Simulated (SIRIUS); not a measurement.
**Mg: equation of state with LDA**

Crystal: Mg.

```
CELL_PARAMETERS angstrom
3.20930 0.00000 0.00000
-1.60465 2.77934 0.00000
0.00000 0.00000 5.21030
ATOMIC_POSITIONS crystal
Mg 0.66667 0.33333 0.75000
Mg 0.33333 0.66667 0.25000
```

```yaml
Program: SIRIUS 7.12.0
Task: equation of state
Functional: LDA
Potentials_or_basis: all-electron FP-LAPW
Cutoff: 158 eV
Basis: apw+lo standard
k_mesh: 10 × 10 × 5
Occupations: fermi-dirac, width 0.05 eV
Spin: no spin polarisation
```

| Item | Value |
| --- | --- |
| Equilibrium volume | 21.66 Å³/atom (rough: see the caveat) |
| Bulk modulus at fixed shape and positions | 39 GPa (rough) |

Energy against volume, from the lowest point:
```tsv
volume (Å³/atom)	energy (meV/atom)
21.843	0.00
22.308	2.09
22.772	6.23
23.237	12.28
23.702	19.99
24.167	29.20
24.631	39.75
```

All runs of the series together: 2.3 min on 1 thread of Intel(R) Xeon(R) Platinum 8488C (Sapphire Rapids), with other jobs on the host.

Caveat: the minimum lies near or beyond the end of the volumes run; the cell was scaled at fixed shape and fractional positions, which overstates the stiffness of a crystal with free parameters, most of all of layers and chains.
